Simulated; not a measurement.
# SeMe2 (C₂H₆Se): a spread of methods and bases

How do the results and run time of SeMe2 (C₂H₆Se) respond when the settings are drawn wide?

Program: an electronic-structure code, Gaussian basis. Level of theory: the settings change from run to run. These are calculated values, not measurements.

## 1. The relaxed structure

An earlier PBE0-D4 in a triple-zeta def2 set relaxation fixed the geometry.

9 atoms, charge 0, spin multiplicity 1.

Atoms are counted from 1 here; the program's logs count them from 0.

Bond lengths: Se1–C2 1.940 Å, Se1–C6 1.941 Å, C2–H3 1.090 Å, C2–H4 1.090 Å, C2–H5 1.089 Å, C6–H7 1.090 Å, C6–H8 1.090 Å, C6–H9 1.089 Å. Angles: C2–Se1–C6 96.8°, Se1–C2–H3 110.3°, Se1–C2–H4 110.3°, Se1–C2–H5 107.1°, H3–C2–H4 110.4°, H3–C2–H5 109.4°, H4–C2–H5 109.3°, Se1–C6–H7 110.3°, Se1–C6–H8 110.3°, Se1–C6–H9 107.1°, H7–C6–H8 110.4°, H7–C6–H9 109.4°, H8–C6–H9 109.3°.

## 2. HSE06/def2-mTZVP

Set apart from the defaults: coordinates scaled by 1.25.

in.yaml

```yaml
crystal:
  periodic: [false, false, false]
  atoms:
    - {symbol: Se, position_ang: [0.000481, -0.001465, -1.618636]}
    - {symbol: C, position_ang: [1.814040, -0.013462, -0.007891]}
    - {symbol: H, position_ang: [1.751981, -1.132168, 0.766389]}
    - {symbol: H, position_ang: [1.763546, 1.104317, 0.768680]}
    - {symbol: H, position_ang: [2.977598, -0.018205, -0.715487]}
    - {symbol: C, position_ang: [-1.814046, 0.013492, -0.008966]}
    - {symbol: H, position_ang: [-1.753728, 1.134719, 0.761761]}
    - {symbol: H, position_ang: [-1.762573, -1.101751, 0.771199]}
    - {symbol: H, position_ang: [-2.977310, 0.014536, -0.717050]}
basis:
  gaussian: {orbitals: def2-mTZVP}
hamiltonian: {xc: {name: HSE06}}
scf: {omitted_lower_state_checks: [starts]}
output: {forces: true}
```

The run is started by

```console
$ dft run in.yaml --threads 4 --pin off --events-out ev --progress --plain --max-ram 3916MiB
```

The log of the run (excerpt; [...] marks lines left out):

```text
Functional definition: HSE06
  name "HSE06"
  cite "Heyd, Scuseria & Ernzerhof, J. Chem. Phys. 118, 8207 (2003) doi:10.1063/1.1564060"
  cite "Krukau, Vydrov, Izmaylov & Scuseria, J. Chem. Phys. 125, 224106 (2006) doi:10.1063/1.2404663"
  cite "Heyd & Scuseria, J. Chem. Phys. 120, 7274 (2004) doi:10.1063/1.1668634"
  cite "Ernzerhof & Perdew, J. Chem. Phys. 109, 3313 (1998) doi:10.1063/1.476928"
  cite "Perdew, Burke & Ernzerhof, Phys. Rev. Lett. 77, 3865 (1996) doi:10.1103/PhysRevLett.77.3865"
  parent pbe
[...]
  # The whole range is PBE's own exchange, as in plane waves. The composition of these papers is wPBEh.
[...]
894 factors; integrals over basis functions are off by at most 8.3e-4 eV
113 factors; integrals over basis functions are off by at most 4.3e-7 eV
[...]
mean field -67504.40284093 eV, -2480.7410482764 hartree, gradient 3.0e-5 eV, S^2 0.000000; 0 other end points of the search recorded, 0 dependent functions left out
[...]
reference -67504.40288409 eV, -2480.7410498626 hartree; 26, 26 occupied and 66, 66 virtual orbitals, 894 factors
Total energy: -67504.40288409 eV, -2480.7410498626 hartree
Atom 0 at     0.000481    -0.001465    -1.618636 Å, force    -0.001374     0.003758     4.209521 eV/Å
Atom 1 at     1.814040    -0.013462    -0.007891 Å, force     1.449088    -0.002818     1.058895 eV/Å
Atom 2 at     1.751981    -1.132168     0.766389 Å, force     0.070429     3.767448    -2.706495 eV/Å
Atom 3 at     1.763546     1.104317     0.768680 Å, force     0.031254    -3.763123    -2.713136 eV/Å
Atom 4 at     2.977598    -0.018205    -0.715487 Å, force    -4.016316     0.015469     2.255177 eV/Å
Atom 5 at    -1.814046     0.013492    -0.008966 Å, force    -1.449658     0.004331     1.058968 eV/Å
Atom 6 at    -1.753728     1.134719     0.761761 Å, force    -0.064510    -3.776145    -2.694350 eV/Å
Atom 7 at    -1.762573    -1.101751     0.771199 Å, force    -0.034446     3.754386    -2.725144 eV/Å
Atom 8 at    -2.977310     0.014536    -0.717050 Å, force     4.015535    -0.003307     2.256563 eV/Å
Dipole moment:    -0.000074     0.000282     0.308114 e Å
Checks for a lower state left out: starts
```

It took 7 s on 4 threads of Intel Xeon at 2.50GHz, shared host.

Largest force 4.639 eV/Å, dipole 1.48 D.

## 3. PBE0/def2-TZVP

Set apart from the defaults: charge +1, multiplicity 2.

in.yaml

```yaml
crystal:
  periodic: [false, false, false]
  atoms:
    - {symbol: Se, position_ang: [0.000385, -0.001172, -1.294909]}
    - {symbol: C, position_ang: [1.451232, -0.010770, -0.006313]}
    - {symbol: H, position_ang: [1.401584, -0.905734, 0.613112]}
    - {symbol: H, position_ang: [1.410836, 0.883453, 0.614944]}
    - {symbol: H, position_ang: [2.382079, -0.014564, -0.572390]}
    - {symbol: C, position_ang: [-1.451237, 0.010794, -0.007172]}
    - {symbol: H, position_ang: [-1.402982, 0.907775, 0.609409]}
    - {symbol: H, position_ang: [-1.410059, -0.881401, 0.616959]}
    - {symbol: H, position_ang: [-2.381848, 0.011629, -0.573640]}
basis:
  gaussian: {orbitals: def2-TZVP}
total_charge: 1
magnetization: {spin_polarized: true, initial_magnetization: 1}
hamiltonian: {xc: {name: PBE0}}
scf: {omitted_lower_state_checks: [starts]}
```

Same command.

The log of the run (excerpt; [...] marks lines left out):

```text
Functional definition: PBE0
  name "PBE0"
  cite "Adamo & Barone, J. Chem. Phys. 110, 6158 (1999) doi:10.1063/1.478522"
  cite "Perdew, Burke & Ernzerhof, Phys. Rev. Lett. 77, 3865 (1996) doi:10.1103/PhysRevLett.77.3865"
  parent pbe
[...]
1036 factors; their error is unknown
[...]
mean field -67503.66130407 eV, -2480.7137972996 hartree, gradient 1.3e-5 eV, S^2 0.754709; 0 other end points of the search recorded, 0 dependent functions left out
reference -67503.66133109 eV, -2480.7137982923 hartree; 26, 25 occupied and 120, 121 virtual orbitals, 1036 factors
Total energy: -67503.66133109 eV, -2480.7137982923 hartree
Checks for a lower state left out: starts
```

It took 12 s on 4 threads of Intel Xeon at 2.50GHz, shared host.

⟨S²⟩ 0.755.

## 4. HSE06/def2-SVP

This run has D4 dispersion, high accuracy.

in.yaml, as its differences from that of step 3:

```diff
@@ -13,6 +13,4 @@
 basis:
-  gaussian: {orbitals: def2-TZVP}
-total_charge: 1
-magnetization: {spin_polarized: true, initial_magnetization: 1}
-hamiltonian: {xc: {name: PBE0}}
-scf: {omitted_lower_state_checks: [starts]}
+  gaussian: {orbitals: def2-SVP}
+hamiltonian: {xc: {name: HSE06}, dispersion: d4}
+accuracy: high
```

Launched as before.

The log of the run (excerpt; [...] marks lines left out):

```text
Functional definition: HSE06
  name "HSE06"
  cite "Heyd, Scuseria & Ernzerhof, J. Chem. Phys. 118, 8207 (2003) doi:10.1063/1.1564060"
  cite "Krukau, Vydrov, Izmaylov & Scuseria, J. Chem. Phys. 125, 224106 (2006) doi:10.1063/1.2404663"
  cite "Heyd & Scuseria, J. Chem. Phys. 120, 7274 (2004) doi:10.1063/1.1668634"
  cite "Ernzerhof & Perdew, J. Chem. Phys. 109, 3313 (1998) doi:10.1063/1.476928"
  cite "Perdew, Burke & Ernzerhof, Phys. Rev. Lett. 77, 3865 (1996) doi:10.1103/PhysRevLett.77.3865"
  parent pbe
[...]
  # The whole range is PBE's own exchange, as in plane waves. The composition of these papers is wPBEh.
[...]
2036 factors; integrals over basis functions are off by at most 4.9e-9 eV
89 factors; integrals over basis functions are off by at most 1.8e-9 eV
[...]
mean field -67501.41921171 eV, -2480.6314019251 hartree, gradient 3.8e-8 eV, S^2 0.000000; 0 other end points of the search recorded, 0 dependent functions left out
reference -67501.41921455 eV, -2480.6314020293 hartree; 26, 26 occupied and 64, 64 virtual orbitals, 2036 factors
Total energy: -67501.53364725 eV, -2480.6356073535 hartree
```

It took 14 s on 4 threads of Intel Xeon at 2.50GHz, shared host.

## 5. CCSD/6-31G*

Options: atoms shaken by 0.03 Å, density fitting with cc-pVTZ-jkfit, a grid of angular degree 11, a point charge of 1.00 e beside it.

in.yaml

```yaml
crystal:
  periodic: [false, false, false]
  atoms:
    - {symbol: Se, position_ang: [0.014770, 0.032443, -1.309369]}
    - {symbol: C, position_ang: [1.451225, 0.012062, 0.011906]}
    - {symbol: H, position_ang: [1.431045, -0.879223, 0.591059]}
    - {symbol: H, position_ang: [1.392085, 0.935152, 0.610763]}
    - {symbol: H, position_ang: [2.373305, -0.085371, -0.542759]}
    - {symbol: C, position_ang: [-1.515220, 0.062577, -0.013928]}
    - {symbol: H, position_ang: [-1.382133, 0.931472, 0.581467]}
    - {symbol: H, position_ang: [-1.462554, -0.855782, 0.643681]}
    - {symbol: H, position_ang: [-2.363521, -0.007202, -0.618504]}
basis:
  gaussian: {orbitals: "6-31G*", fitting: {mean_field: cc-pVTZ-jkfit}, final_grid: {core_spheres: 5, valence_spheres: 4, degree: 11}, point_charges: [{charge: 1.00, position_ang: [5.426, -0.081, -0.168]}]}
hamiltonian: {xc: {name: HF}}
correlation: {method: ccsd}
scf: {omitted_lower_state_checks: [starts]}
```

Launched as before.

The log of the run (excerpt; [...] marks lines left out):

```text
Functional definition: HF
  name "HF"
  cite "Fock, Z. Phys. 61, 126 (1930) doi:10.1007/BF01340294"
  parent pbe
[...]
545 factors; integrals over basis functions are off by at most 1.3e-1 eV
[...]
mean field -67450.29455119 eV, -2478.7526053043 hartree, gradient 2.4e-6 eV, S^2 0.000000; 0 other end points of the search recorded, 0 dependent functions left out
11 core orbitals not correlated: weight in the atoms' cores, before any rotation towards them, 1.000 or more for the frozen orbitals, at most 0.000 for the correlated occupied ones
reference -67450.29455119 eV, -2478.7526053043 hartree; 15, 15 occupied and 51, 51 virtual orbitals, 545 factors
second order -14.43820786 eV of doubles, -0.00000000 eV of singles
cycle   1  -14.74888389 eV  change   -3.1e-1 eV  update   7.9e-2
[...]
cycle   8  -15.22895302 eV  change    6.4e-6 eV  update   2.4e-5
Total energy: -67465.52350420 eV, -2479.3122590052 hartree
Checks for a lower state left out: starts
```

It took 7 s on 4 threads of Intel Xeon at 2.50GHz, shared host.

T1 0.008.

## 6. All runs side by side

```
           level  charge  multiplicity              geometry  functions  energy (eV)  time
HSE06/def2-mTZVP       0             1                scaled         92   -67504.403   7 s
  PBE0/def2-TZVP       1             2               relaxed        146   -67503.661  12 s
  HSE06/def2-SVP       0             1               relaxed         90   -67501.534  14 s
     CCSD/6-31G*       0             1  shaken, point charge         77   -67465.524   7 s
```

## 7. Outcome

```
quantity                 value
    runs                     4
quickest      CCSD/6-31G*, 7 s
 slowest  HSE06/def2-SVP, 14 s
```

In words: The runs differ in state or geometry as well as level, so their energies can't be set against each other. The times lie within a factor of two.
